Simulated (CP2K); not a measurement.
# C7H3F5 (2,3,4,5,6-pentafluorotoluene), step by step, part 2 of 2

CP2K 2026.2. The steps go on from the part before.

## (3) The harmonic vibrations at RM1 (run 2)

File molecule.pdb:

```
HETATM    1 C    MOL A   1       6.886   6.801   6.863  1.00  0.00           C
HETATM    2 C    MOL A   1       7.660   7.982   7.318  1.00  0.00           C
HETATM    3 C    MOL A   1       7.165   9.281   7.148  1.00  0.00           C
HETATM    4 F    MOL A   1       5.997   9.483   6.564  1.00  0.00           F
HETATM    5 C    MOL A   1       7.885  10.408   7.587  1.00  0.00           C
HETATM    6 F    MOL A   1       7.390  11.619   7.407  1.00  0.00           F
HETATM    7 C    MOL A   1       9.127  10.241   8.218  1.00  0.00           C
HETATM    8 F    MOL A   1       9.809  11.291   8.635  1.00  0.00           F
HETATM    9 C    MOL A   1       9.636   8.947   8.402  1.00  0.00           C
HETATM   10 F    MOL A   1      10.803   8.771   8.994  1.00  0.00           F
HETATM   11 C    MOL A   1       8.898   7.834   7.955  1.00  0.00           C
HETATM   12 F    MOL A   1       9.412   6.632   8.153  1.00  0.00           F
HETATM   13 H    MOL A   1       6.220   6.440   7.662  1.00  0.00           H
HETATM   14 H    MOL A   1       7.527   5.954   6.573  1.00  0.00           H
HETATM   15 H    MOL A   1       6.252   7.013   5.988  1.00  0.00           H
END
```

File mol.inp:

```
&global
 project mol
 run_type VIBRATIONAL_ANALYSIS
 print_level LOW
&end global
&vibrational_analysis
 dx 0.01
 intensities T
 nproc_rep 1
 &print
  &program_run_info ON
  &end program_run_info
 &end print
&end vibrational_analysis
&force_eval
 method QS
 &dft
  &qs
   method RM1
   eps_default 1.0E-10
   &se
    &coulomb
     cutoff [angstrom] 50
     rc_range [angstrom] 0
    &end coulomb
    &exchange
     cutoff [angstrom] 50
     rc_range [angstrom] 0
    &end exchange
   &end se
  &end qs
  &poisson
   periodic NONE
   poisson_solver ANALYTIC
  &end poisson
  &scf
   scf_guess ATOMIC
   eps_scf 1.0E-08
   max_scf 150
   added_mos 4
   &diagonalization
    algorithm STANDARD
   &end diagonalization
   &mixing
    method DIRECT_P_MIXING
    alpha 0.4
   &end mixing
  &end scf
  &print
   &moments
    periodic F
    reference COM
    max_moment 1
   &end moments
   &mulliken OFF
   &end mulliken
   &hirshfeld OFF
   &end hirshfeld
  &end print
 &end dft
 &subsys
  &cell
   abc 16.8 17.7 15
   periodic NONE
  &end cell
  &topology
   coord_file_name molecule.pdb
   coord_file_format PDB
   conn_file_format OFF
   &center_coordinates
   &end center_coordinates
  &end topology
 &end subsys
&end force_eval
```

Launch:

```
$ OMP_NUM_THREADS=1 cp2k.psmp -i mol.inp > mol.out 2>&1
```

Standard output, shortened:

```text
CP2K| version string:                                       CP2K version 2026.2
[...]
 GLOBAL| Method name                                                        CP2K
[...]
 GLOBAL| Run type                                           VIBRATIONAL_ANALYSIS
[...]
                             - Atoms:                                         15
[...]
                             - Spherical basis functions:                     51
[...]
  Dipole moment [Debye]
    X=   -0.00028547 Y=   -0.00127240 Z=    0.00221852     Total=     0.00257339
 VIB| REPLICA Nr.    1- Energy and Forces fo
[...]
 VIB|Frequency (cm^-1) -2.1562056600E+01    1.0222828515E+02    1.0619815176E+02
 VIB|IR int (KM/Mole)   1.4333357395E-01    1.1960594043E+00    7.7643107394E-03
[...]
 VIB|Frequency (cm^-1)  1.8522532227E+03    1.8639879350E+03    1.9100593078E+03
 VIB|IR int (KM/Mole)   1.1314039118E+02    1.5700485083E+02    7.1975882365E+01
[...]
 VIB|Frequency (cm^-1)  3.0117356528E+03    3.0118798250E+03    3.0744069965E+03
 VIB|IR int (KM/Mole)   9.5924721039E+00    9.7339901614E+00    1.1718943966E+01
[...]
```

It took 9 s on 1 thread of Arm Neoverse N1, shared host; peak memory 0.14 GiB.

## (4) Summary of results

The summary covers parts 1 to 2.

```
                               quantity                 value
    run 1, RM1: total energy at the end         -123.31008 Eh
              run 1, RM1: dipole moment                2.29 D
          run 1, RM1: heat of formation       -202.0 kcal/mol
 run 2, RM1: lowest harmonic wavenumber  22i cm⁻¹ (imaginary)
run 2, RM1: highest harmonic wavenumber             3074 cm⁻¹
```

**Reading.** The optimisation (run 1, RM1) took 19 steps. The measured heat of formation at 298 K is -201.4 kcal/mol (CRC Handbook of Chemistry and Physics); the method is off by -0.6 kcal/mol. 1 mode is imaginary (lowest 22i cm⁻¹); so small a value may be numerical noise or a very soft motion.
